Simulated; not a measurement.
# Ti: energy landscapes

The task, for Ti: disturb the structure and relax it again.

Computed with an electronic-structure code (DFT PBEsol, scalar-relativistic, plane waves, PAW, unless a step's input says otherwise).

2 further runs of the same task are left out: 2 set aside as unsound or not needed.

### 1 The system as given

The structure is hexagonal, space group P6_3/mmc (No. 194). The conventional cell has a = 2.900 Å, b = 2.900 Å, c = 4.591 Å, α = 90.00°, β = 90.00°, γ = 120.00°. Around Ti (site symmetry -6m2) lie 12 Ti at 2.84 to 2.90 Å.

Structure file:

```xyz
4
Lattice="2.9004 0.0000 0.0000 -1.4502 2.5119 0.0000 0.0000 0.0000 9.1820" Properties=species:S:1:pos:R:3 pbc="T T T"
Ti    0.0000    1.6746    1.1477
Ti    0.0000    1.6746    5.7387
Ti    1.4502    0.8373    3.4432
Ti    1.4502    0.8373    8.0342
```

It is built from the cell relaxed beforehand with the same method (16.72 Å³/atom).

### 2 The undisturbed cell

The input, input.yaml:

```yaml
crystal:
  lattice:
    - [2.9004352001, 0.0, 0.0]
    - [-1.4502176001, 2.5118505653, 0.0]
    - [0.0, 0.0, 9.1819808936]
  atoms:
    - { symbol: Ti, position: [0.3333333333, 0.6666666667, 0.125] }
    - { symbol: Ti, position: [0.3333333333, 0.6666666667, 0.625] }
    - { symbol: Ti, position: [0.6666666667, 0.3333333333, 0.375] }
    - { symbol: Ti, position: [0.6666666667, 0.3333333333, 0.875] }
basis:
  ecutwfc: 420
kpoints:
  mp_grid: { grid: [12, 12, 4] }
hamiltonian:
  xc: pbesol
scf:
  occupations: { method: gaussian, width: 0.15 }
output:
  forces: true
  stress: true
  eigenvalues: true
  write_density: true
  write_potential: true
  elf: true
  volumetric_format: npy
```

Run with:

```sh
$ dft run input.yaml --threads 2 --pin off --max-ram 5120MiB --backend cpu --events-out ev --progress --plain --runs-dir out
```

The log of the run (excerpt; [...] marks lines left out):

```text
Warning: RAYON_NUM_THREADS=2 ignored (pool sized by the plan → 2); use --threads N
[...]
Pseudopotentials: kind: paw
Pseudopotential: Ti, paw, valence charge 12, recommended cutoff 420 eV (normal), Ti.paw
Functional definition: PBEsol
[...]
Crystal: 4 atoms, lattice volume = 66.895 Å³
Basis set: ecut = 420 eV, 1267 PW (Γ), exchange–correlation on 40×40×128 points (8 copies of the dense FFT grid, shifted against one another)
Bands: 29, of which v1, the nominal top of the filled ones, is band 24 counted from 1 (23 counted from 0)
Symmetry: 48 space group operations
Space group: P63/mmc (ITA 194), of the structure as read, at distance tolerance 4.1e-5 Å
k-points: 57 of 576
[...]
SCF iter   1: F=—  HF=-9895.619863 eV  |F-HF|=—  |Δ(HF+E_count)|=         —  Δρ=8.21e-3  dr2=3.43e-2  ethr=1.77e-3  ⟨swp⟩=4.1  Hψ=6175  notcnv=0
[...]
SCF iter   6: F=-9895.607807 eV  HF=-9895.607807 eV  |F-HF|=7.81e-9  |Δ(HF+E_count)|=   1.14e-7  Δρ=5.42e-6  dr2=1.77e-8  ethr=2.08e-10  ⟨swp⟩=8.1  Hψ=9234  notcnv=0
[...]
SCF converged after 6 iterations
Free energy (F): -9895.607807 eV
[...]
E sigma→0 (E₀):  -9895.584581 eV
Entropy (-TS):   -0.046453 eV (-11.613 meV/atom)
Fermi energy:    13.859663 eV
[...]
--- Forces (eV/Å), atoms counted from 1 ---
  atom   1  Ti    -0.00000000    -0.00000000     0.00000000
  atom   2  Ti    -0.00000000    -0.00000000     0.00000000
  atom   3  Ti     0.00000000     0.00000000    -0.00000000
  atom   4  Ti     0.00000000     0.00000000    -0.00000000
[...]
--- Stress (GPa, compression-positive) ---
        0.021198       0.000000       0.000000
        0.000000       0.021198      -0.000000
        0.000000      -0.000000       0.131885
  P = ⅓ Tr σ = 0.0581 GPa (0.581 kbar)
--- Band table (eV; the first three rows and the last of 57) ---
[...]
```

Run time: 2.2 s. Hardware: 2 threads of Intel Xeon Platinum 8488C (Sapphire Rapids), shared host; peak memory 0.46 GiB.

Density in a lattice plane of the grid's cell (edges 2.90 and 9.18 Å, at 0.333 of the third edge), which holds Ti.

Values in e/Å³, 12 rows by 6 columns:
```
0.32 0.20 0.32 3.31 7.50 3.30
0.32 0.20 0.32 3.27 7.37 3.26
0.19 0.19 0.19 0.23 0.29 0.23
0.32 0.49 0.32 0.23 0.23 0.23
0.32 0.49 0.32 0.23 0.23 0.23
0.19 0.19 0.19 0.22 0.28 0.22
0.32 0.20 0.32 3.31 7.50 3.30
0.32 0.20 0.32 3.27 7.37 3.26
0.19 0.19 0.19 0.23 0.29 0.23
0.32 0.49 0.32 0.23 0.23 0.23
0.32 0.49 0.32 0.23 0.23 0.23
0.19 0.19 0.19 0.22 0.28 0.22
```
Columns run along the first of these edges and rows up along the second, over one cell in 6 and 12 even steps from the bottom left corner. Atoms in the plane (fractional): Ti at (0.67, 0.38), Ti at (0.67, 0.88).

ELF in the same plane.

Ten even steps from '0' (0.12) to '9' (0.69):
```
05303761
02138248
02138248
05303761
34321211
00015984
02204982
02104982
00015984
34421111
05303761
02138248
02138248
05303761
34321211
00015984
02204982
02104982
00015984
34421111
```
Columns run along the first of these edges and rows up along the second, over one cell in 8 and 20 even steps from the bottom left corner. Atoms in the plane (fractional): Ti at (0.67, 0.38), Ti at (0.67, 0.88).

Both are smooth fields of the valence electrons: close to the nuclei they are not physical.

Maxima of ELF outside the ion cores: 0.76 between the atoms, 2.0 Å from Ti.

The cell is repeated 2 times, 4 atoms in all. Reference values: F = -9895.6078 eV; pressure 0.06 GPa; largest force 0.000 eV/Å; gap on the mesh none (metal).

### 3 Breaking the symmetry

Atom 2 moved 0.06 Å. Displacements in the unstrained cell, with the mean shift removed:

| atom | ux (Å) | uy (Å) | uz (Å) |
| --- | --- | --- | --- |
| Ti1 | -0.015 | 0.001 | 0.000 |
| Ti2 | 0.045 | -0.004 | 0.001 |
| Ti3 | -0.015 | 0.001 | 0.000 |
| Ti4 | -0.015 | 0.001 | 0.000 |

### 4 The disturbed cell, one point

The input, input.yaml:

```yaml
crystal:
  lattice:
    - [2.9004352001, 0.0, 0.0]
    - [-1.4502176001, 2.5118505653, 0.0]
    - [0.0, 0.0, 9.1819808936]
  atoms:
    - { symbol: Ti, position: [0.3284109576, 0.6671329066, 0.1249808753] }
    - { symbol: Ti, position: [0.3481004606, 0.6652679469, 0.625057374] }
    - { symbol: Ti, position: [0.6617442909, 0.3337995732, 0.3749808753] }
    - { symbol: Ti, position: [0.6617442909, 0.3337995732, 0.8749808753] }
basis:
  ecutwfc: 420
kpoints:
  mp_grid: { grid: [12, 12, 4] }
hamiltonian:
  xc: pbesol
scf:
  occupations: { method: gaussian, width: 0.15 }
output:
  forces: true
  stress: true
  eigenvalues: true
```

Run with:

```sh
$ dft run input.yaml --threads 2 --pin off --max-ram 5120MiB --backend cpu --events-out ev --progress --plain --runs-dir out
```

The log of the run (excerpt; [...] marks lines left out):

```text
Warning: RAYON_NUM_THREADS=2 ignored (pool sized by the plan → 2); use --threads N
[...]
Pseudopotentials: kind: paw
Pseudopotential: Ti, paw, valence charge 12, recommended cutoff 420 eV (normal), Ti.paw
Functional definition: PBEsol
[...]
Crystal: 4 atoms, lattice volume = 66.895 Å³
Basis set: ecut = 420 eV, 1267 PW (Γ), exchange–correlation on 40×40×128 points (8 copies of the dense FFT grid, shifted against one another)
Bands: 29, of which v1, the nominal top of the filled ones, is band 24 counted from 1 (23 counted from 0)
Symmetry: 1 space group operations
Space group: P1 (ITA 1), of the structure as read, at distance tolerance 4.1e-5 Å
k-points: 292 of 576 (time reversal used)
[...]
SCF iter   1: F=—  HF=-9895.617409 eV  |F-HF|=—  |Δ(HF+E_count)|=         —  Δρ=8.18e-3  dr2=3.41e-2  ethr=1.77e-3  ⟨swp⟩=4.1  Hψ=31920  notcnv=0
[...]
SCF iter   6: F=-9895.605384 eV  HF=-9895.605384 eV  |F-HF|=7.12e-9  |Δ(HF+E_count)|=   1.01e-7  Δρ=5.22e-6  dr2=1.59e-8  ethr=2.08e-10  ⟨swp⟩=5.3  Hψ=30132  notcnv=0
[...]
SCF converged after 6 iterations
Free energy (F): -9895.605384 eV
[...]
E sigma→0 (E₀):  -9895.582087 eV
Entropy (-TS):   -0.046594 eV (-11.649 meV/atom)
Fermi energy:    13.857687 eV
[...]
--- Forces (eV/Å), atoms counted from 1 ---
  atom   1  Ti    -0.00033368     0.00011867     0.00117133
  atom   2  Ti    -0.08049809     0.00747521    -0.00339819
  atom   3  Ti     0.04037315    -0.00379086     0.00018404
  atom   4  Ti     0.04045693    -0.00380112     0.00204423
[...]
--- Stress (GPa, compression-positive) ---
        0.048630      -0.412595       0.000486
       -0.412595      -0.041418      -0.000060
        0.000486      -0.000060       0.136419
  P = ⅓ Tr σ = 0.0479 GPa (0.479 kbar)
--- Band table (eV; the first three rows and the last of 292) ---
[...]
```

Wall time 12 s (2 threads of Intel Xeon Platinum 8488C (Sapphire Rapids), shared host); peak memory 0.72 GiB.

### 5 Relaxing from there

input.yaml: that of step 4 with these lines changed.

```diff
@@ -22 +22,10 @@
   eigenvalues: true
+  write_density: true
+  write_potential: true
+  elf: true
+  volumetric_format: npy
+relax:
+  adjacent_minimum: "off"
+  f_tol: 0.01
+  max_steps: 80
+  cell: { stress_tol: 0.1 }
```

Run with:

```sh
$ dft run input.yaml --threads 2 --pin off --max-ram 5120MiB --backend cpu --events-out ev --progress --plain --runs-dir out
```

The log of the run (excerpt; [...] marks lines left out):

```text
Warning: RAYON_NUM_THREADS=2 ignored (pool sized by the plan → 2); use --threads N
[...]
Pseudopotentials: kind: paw
Pseudopotential: Ti, paw, valence charge 12, recommended cutoff 420 eV (normal), Ti.paw
Functional definition: PBEsol
[...]
Crystal: 4 atoms, lattice volume = 66.895 Å³
Basis set: ecut = 420 eV, 1267 PW (Γ), exchange–correlation on 40×40×128 points (8 copies of the dense FFT grid, shifted against one another)
Bands: 29, of which v1, the nominal top of the filled ones, is band 24 counted from 1 (23 counted from 0)
Symmetry: 1 space group operations
Space group: P1 (ITA 1), of the structure as read, at distance tolerance 4.1e-5 Å
k-points: 292 of 576 (time reversal used)
[...]
SCF iter   1: F=—  HF=-9895.617409 eV  |F-HF|=—  |Δ(HF+E_count)|=         —  Δρ=8.18e-3  dr2=3.41e-2  ethr=1.77e-3  ⟨swp⟩=4.1  Hψ=31920  notcnv=0
[...]
        0.010158       0.004004       0.000533
        0.004004       0.003673      -0.000034
        0.000533      -0.000034       0.019277
  P = ⅓ Tr σ = 0.0110 GPa (0.110 kbar)
--- Band table (eV; the first three rows and the last of 292) ---
[...]
--- Relaxed structure (3 steps of the walk, 3 accepted, 1 SCFs on fresh bases) ---
  F+E_penalty+E_count = -9895.60782470 eV   max|allowed force component| = 8.602e-4 eV/Å   (the final SCF, on the basis selected at the relaxed cell)
  cell:  # Å, volume = 66.9200 Å³
    - [2.8999327638785255, -0.0003561091174445729, -1.9352095598607247e-5]
    - [-1.4502747815314783, 2.5117476867758617, 1.077980681233539e-5]
    - [-6.126341730765302e-5, 4.0347520293361444e-6, 9.188039653735487]
  atoms:
    - { symbol: Ti, position: [0.33339418451346226, 0.6666954643911963, 0.12500071426938633] }
    - { symbol: Ti, position: [0.33358213997101194, 0.6666593916176992, 0.6249984062582414] }
    - { symbol: Ti, position: [0.6665173336403517, 0.33332196499629346, 0.37500143491081567] }
    - { symbol: Ti, position: [0.666506341875174, 0.33332317889481117, 0.8749994444615565] }
```

It took 71 s on 2 threads of Intel Xeon Platinum 8488C (Sapphire Rapids), shared host; peak memory 0.78 GiB.

Relaxation path:

```csv
step,E - E(step 1) (eV/cell),largest force component (eV/Å),pressure (GPa),volume (Å³)
1,0.0000,0.0805,0.05,66.89
2,-0.0020,0.0161,0.03,66.91
3,-0.0024,0.0009,0.01,66.92
4,-0.0024,0.0009,0.01,66.92
```

Step 1 is the start. Step 4 repeats the geometry before it on a plane-wave basis chosen anew for that cell, so its energy need not be comparable with the rows above.

|  | before | after | change |
| --- | --- | --- | --- |
| a (Å) | 2.900 | 2.900 | 0.0 % |
| b (Å) | 2.900 | 2.900 | 0.0 % |
| c (Å) | 9.182 | 9.188 | +0.1 % |
| volume (Å³/atom) | 16.72 | 16.73 | 0.0 % |
| shortest distance (Å) | 2.809 | 2.842 | +1.2 % |
| space group (0.01 Å) | Pm | P6_3/mmc | changed |

Density in a lattice plane of the grid's cell (edges 2.90 and 9.19 Å, at 0.333 of the third edge), which holds Ti.

Values in e/Å³, 12 rows by 6 columns:
```
0.32 0.20 0.32 3.31 7.50 3.29
0.32 0.20 0.32 3.27 7.36 3.25
0.19 0.19 0.19 0.23 0.29 0.23
0.32 0.49 0.32 0.23 0.23 0.23
0.32 0.49 0.32 0.23 0.23 0.23
0.19 0.19 0.19 0.22 0.28 0.22
0.32 0.20 0.32 3.31 7.50 3.29
0.32 0.20 0.32 3.27 7.36 3.25
0.19 0.19 0.19 0.23 0.29 0.23
0.32 0.49 0.32 0.23 0.23 0.23
0.32 0.49 0.32 0.23 0.23 0.23
0.19 0.19 0.19 0.22 0.28 0.22
```
Columns run along the first of these edges and rows up along the second, over one cell in 6 and 12 even steps from the bottom left corner. Atoms in the plane (fractional): Ti at (0.67, 0.38), Ti at (0.67, 0.87).

ELF in the same plane.

Ten even steps from ' ' (0.12) to '@' (0.69):
```
  ++--  --##**..
  ::..--%%::==%%
  ::..--%%::==%%
  ++--  --##**..
--==--::..::....
      ..++@@%%==
  ::::  ==@@%%::
  ::..  ==@@%%::
      ..++@@%%==
--====::........
  ++--  --##**..
  ::..--%%::==%%
  ::..--%%::==%%
  ++--  --##**..
--==--::..::....
      ..++@@%%==
  ::::  ==@@%%::
  ::..  ==@@%%::
      ..++@@%%==
--====::........
```
Columns run along the first of these edges and rows up along the second, over one cell in 8 and 20 even steps from the bottom left corner. Atoms in the plane (fractional): Ti at (0.67, 0.38), Ti at (0.67, 0.87).

Both are smooth fields of the valence electrons: close to the nuclei they are not physical.

Maxima of ELF outside the ion cores: 0.76 between the atoms, 2.0 Å from Ti.

### 6 The reference: the undisturbed cell on the scan's mesh

The input, input.yaml:

```yaml
crystal:
  lattice:
    - [2.9004352001, 0.0, 4.5909904468]
    - [2.9004352001, 0.0, -4.5909904468]
    - [-2.9004352001, 5.0237011307, 0.0]
  atoms:
    - { symbol: Ti, position: [0.2916666667, 0.0416666667, 0.3333333333] }
    - { symbol: Ti, position: [0.2916666667, 0.0416666667, 0.8333333333] }
    - { symbol: Ti, position: [0.7916666667, 0.5416666667, 0.3333333333] }
    - { symbol: Ti, position: [0.7916666667, 0.5416666667, 0.8333333333] }
    - { symbol: Ti, position: [0.7083333333, 0.9583333333, 0.1666666667] }
    - { symbol: Ti, position: [0.7083333333, 0.9583333333, 0.6666666667] }
    - { symbol: Ti, position: [0.2083333333, 0.4583333333, 0.1666666667] }
    - { symbol: Ti, position: [0.2083333333, 0.4583333333, 0.6666666667] }
basis:
  ecutwfc: 420
kpoints:
  mp_grid: { grid: [8, 8, 8] }
hamiltonian:
  xc: pbesol
scf:
  occupations: { method: gaussian, width: 0.15 }
output:
  forces: true
  stress: true
  eigenvalues: true
```

Run with:

```sh
$ dft run input.yaml --threads 2 --pin off --max-ram 5120MiB --backend cpu --events-out ev --progress --plain --runs-dir out
```

The log of the run (excerpt; [...] marks lines left out):

```text
Warning: RAYON_NUM_THREADS=2 ignored (pool sized by the plan → 2); use --threads N
[...]
Pseudopotentials: kind: paw
Pseudopotential: Ti, paw, valence charge 12, recommended cutoff 420 eV (normal), Ti.paw
Functional definition: PBEsol
[...]
Crystal: 8 atoms, lattice volume = 133.790 Å³
Basis set: ecut = 420 eV, 2591 PW (Γ), exchange–correlation on 80×80×80 points (8 copies of the dense FFT grid, shifted against one another)
Bands: 58, of which v1, the nominal top of the filled ones, is band 48 counted from 1 (47 counted from 0)
Symmetry: 32 space group operations
Space group: P63/mmc (ITA 194), of the structure as read, at distance tolerance 5.1e-5 Å
k-points: 95 of 512
[...]
SCF iter   1: F=—  HF=-19791.241884 eV  |F-HF|=—  |Δ(HF+E_count)|=         —  Δρ=7.99e-3  dr2=6.32e-2  ethr=1.77e-3  ⟨swp⟩=5.7  Hψ=21063  notcnv=0
[...]
SCF iter   6: F=-19791.217692 eV  HF=-19791.217692 eV  |F-HF|=1.32e-8  |Δ(HF+E_count)|=   3.33e-7  Δρ=5.16e-6  dr2=2.67e-8  ethr=1.04e-10  ⟨swp⟩=6.8  Hψ=20211  notcnv=0
[...]
SCF converged after 6 iterations
Free energy (F): -19791.217692 eV
[...]
E sigma→0 (E₀):  -19791.172940 eV
Entropy (-TS):   -0.089506 eV (-11.188 meV/atom)
Fermi energy:    13.857089 eV
[...]
--- Forces (eV/Å), atoms counted from 1 ---
  atom   1  Ti    -0.00000000    -0.00160096    -0.00000000
  atom   2  Ti    -0.00000000    -0.00160096    -0.00000000
  atom   3  Ti    -0.00000000    -0.00160096    -0.00000000
  atom   4  Ti    -0.00000000    -0.00160096    -0.00000000
  atom   5  Ti     0.00000000     0.00160096     0.00000000
  atom   6  Ti     0.00000000     0.00160096     0.00000000
  atom   7  Ti     0.00000000     0.00160096     0.00000000
  atom   8  Ti     0.00000000     0.00160096     0.00000000
[...]
--- Stress (GPa, compression-positive) ---
        0.049292      -0.000000       0.000000
       -0.000000       0.052752      -0.000000
        0.000000      -0.000000      -0.028934
  P = ⅓ Tr σ = 0.0244 GPa (0.244 kbar)
--- Band table (eV; the first three rows and the last of 95) ---
[...]
```

It took 18 s on 2 threads of Intel Xeon Platinum 8488C (Sapphire Rapids), shared host; peak memory 0.85 GiB.

The cell is repeated 4 times, 8 atoms in all. The reference gives a free energy of -19791.2177 eV, pressure 0.02 GPa, largest force 0.002 eV/Å and gap on the mesh none (metal).

### 7 Breaking the symmetry

Atom 7 moved 1.20 Å. Displacements in the unstrained cell, with the mean shift removed:

| atom | ux (Å) | uy (Å) | uz (Å) |
| --- | --- | --- | --- |
| Ti1 | 0.144 | -0.016 | 0.037 |
| Ti2 | 0.144 | -0.016 | 0.037 |
| Ti3 | 0.144 | -0.016 | 0.037 |
| Ti4 | 0.144 | -0.016 | 0.037 |
| Ti5 | 0.144 | -0.016 | 0.037 |
| Ti6 | 0.144 | -0.016 | 0.037 |
| Ti7 | -1.010 | 0.115 | -0.262 |
| Ti8 | 0.144 | -0.016 | 0.037 |

### 8 The disturbed cell, one point

The input, input.yaml:

```yaml
crystal:
  lattice:
    - [2.9004352001, 0.0, 4.5909904468]
    - [2.9004352001, 0.0, -4.5909904468]
    - [-2.9004352001, 5.0237011307, 0.0]
  atoms:
    - { symbol: Ti, position: [0.3189814914, 0.0608279319, 0.3300526954] }
    - { symbol: Ti, position: [0.3189814914, 0.0608279319, 0.8300526954] }
    - { symbol: Ti, position: [0.8189814914, 0.5608279319, 0.3300526954] }
    - { symbol: Ti, position: [0.8189814914, 0.5608279319, 0.8300526954] }
    - { symbol: Ti, position: [0.7356481581, 0.9774945986, 0.1633860288] }
    - { symbol: Ti, position: [0.7356481581, 0.9774945986, 0.6633860288] }
    - { symbol: Ti, position: [0.0171295604, 0.3242044767, 0.1896311321] }
    - { symbol: Ti, position: [0.2356481581, 0.4774945986, 0.6633860288] }
basis:
  ecutwfc: 420
kpoints:
  mp_grid: { grid: [8, 8, 8] }
hamiltonian:
  xc: pbesol
scf:
  occupations: { method: gaussian, width: 0.15 }
output:
  forces: true
  stress: true
  eigenvalues: true
  write_density: true
  write_potential: true
  elf: true
  volumetric_format: npy
```

Run with:

```sh
$ dft run input.yaml --threads 2 --pin off --max-ram 5120MiB --backend cpu --events-out ev --progress --plain --runs-dir out
```

The log of the run (excerpt; [...] marks lines left out):

```text
Warning: RAYON_NUM_THREADS=2 ignored (pool sized by the plan → 2); use --threads N
[...]
Pseudopotentials: kind: paw
Pseudopotential: Ti, paw, valence charge 12, recommended cutoff 420 eV (normal), Ti.paw
Functional definition: PBEsol
[...]
Crystal: 8 atoms, lattice volume = 133.790 Å³
Basis set: ecut = 420 eV, 2591 PW (Γ), exchange–correlation on 80×80×80 points (8 copies of the dense FFT grid, shifted against one another)
Bands: 58, of which v1, the nominal top of the filled ones, is band 48 counted from 1 (47 counted from 0)
Symmetry: 1 space group operations
Space group: P1 (ITA 1), of the structure as read, at distance tolerance 5.1e-5 Å
k-points: 260 of 512 (time reversal used)
[...]
SCF iter   1: F=—  HF=-19787.029271 eV  |F-HF|=—  |Δ(HF+E_count)|=         —  Δρ=2.33e-2  dr2=1.25e0  ethr=1.77e-3  ⟨swp⟩=6.7  Hψ=53865  notcnv=0
[...]
SCF iter   8: F=-19786.867605 eV  HF=-19786.867605 eV  |F-HF|=4.82e-8  |Δ(HF+E_count)|=   6.15e-8  Δρ=5.84e-6  dr2=7.25e-8  ethr=1.04e-10  ⟨swp⟩=14.6  Hψ=100355  notcnv=0
[...]
SCF converged after 8 iterations
Free energy (F): -19786.867605 eV
[...]
E sigma→0 (E₀):  -19786.803174 eV
Entropy (-TS):   -0.128863 eV (-16.108 meV/atom)
Fermi energy:    13.563625 eV
[...]
--- Forces (eV/Å), atoms counted from 1 ---
  atom   1  Ti    -0.47414377     0.24213122     0.31390115
  atom   2  Ti     0.71679057     0.03058762    -0.05167533
  atom   3  Ti    -0.74517124     0.72601686    -1.81584121
  atom   4  Ti     0.37824820    -0.19737065     0.15498920
  atom   5  Ti    -7.21172205     0.03254310     1.08311120
  atom   6  Ti    -0.82944110    -0.42070242     0.28584153
  atom   7  Ti     8.82066221    -2.31025113     0.01908364
  atom   8  Ti    -0.65512471     1.89707799     0.01064137
[...]
--- Stress (GPa, compression-positive) ---
       12.974681      -2.693675      -3.075677
       -2.693675       5.523391      -0.490756
       -3.075677      -0.490756       3.898749
  P = ⅓ Tr σ = 7.4656 GPa (74.656 kbar)
--- Band table (eV; the first three rows and the last of 260) ---
[...]
```

It took 1.8 min on 2 threads of Intel Xeon Platinum 8488C (Sapphire Rapids), shared host; peak memory 1.5 GiB.

Density in a lattice plane of the grid's cell (edges 5.43 and 5.80 Å, at 0.061 of the third edge), which holds Ti.

Ten even steps from '0' (0.16 e/Å³) to '9' (9.75 e/Å³):
```
0000001221000000000000
0000014764100000000000
0000148995100000000000
0000158984100000011100
0000135531000001355310
0000011100000002576310
0000000000000002564200
0000000000000001221000
0000000000000000000000
0000000000000000000000
0000001221000000000000
0000014764100000000000
0000148995100000000000
0000158984100000011100
0000135531000001355310
0000011100000002577410
0000000000000002564200
0000000000000001221000
0000000000000000000000
0000000000000000000000
```
Columns run along the first of these edges and rows up along the second, over one cell in 22 and 20 even steps from the bottom left corner. Atoms in the plane (fractional): Ti at (0.32, 0.33), Ti at (0.32, 0.83).

ELF in the same plane.

Ten even steps from '0' (0.09) to '9' (0.67):
```
6762015776201466654334
4530179778611476432112
2311584028611342122100
1211782048501201478620
1211588885112115888851
2320257631143138867951
4642011113674248889831
6875321246774136887302
8997532223343112321025
9996310111012221000247
7863015776301455322246
5630169778611575200013
3421584028711331011101
3421783048401200367631
3421588785112114788852
3421257641143137757852
4541011113663147777632
4664211246763125776212
5776432223332112442223
6776200121001233333334
```
Columns run along the first of these edges and rows up along the second, over one cell in 22 and 20 even steps from the bottom left corner. Atoms in the plane (fractional): Ti at (0.32, 0.33), Ti at (0.32, 0.83).

Both are smooth fields of the valence electrons: close to the nuclei they are not physical.

Outside the cores ELF peaks at 0.73 between the atoms, 1.9 Å from Ti.

(Continued in part 2 of 2.)
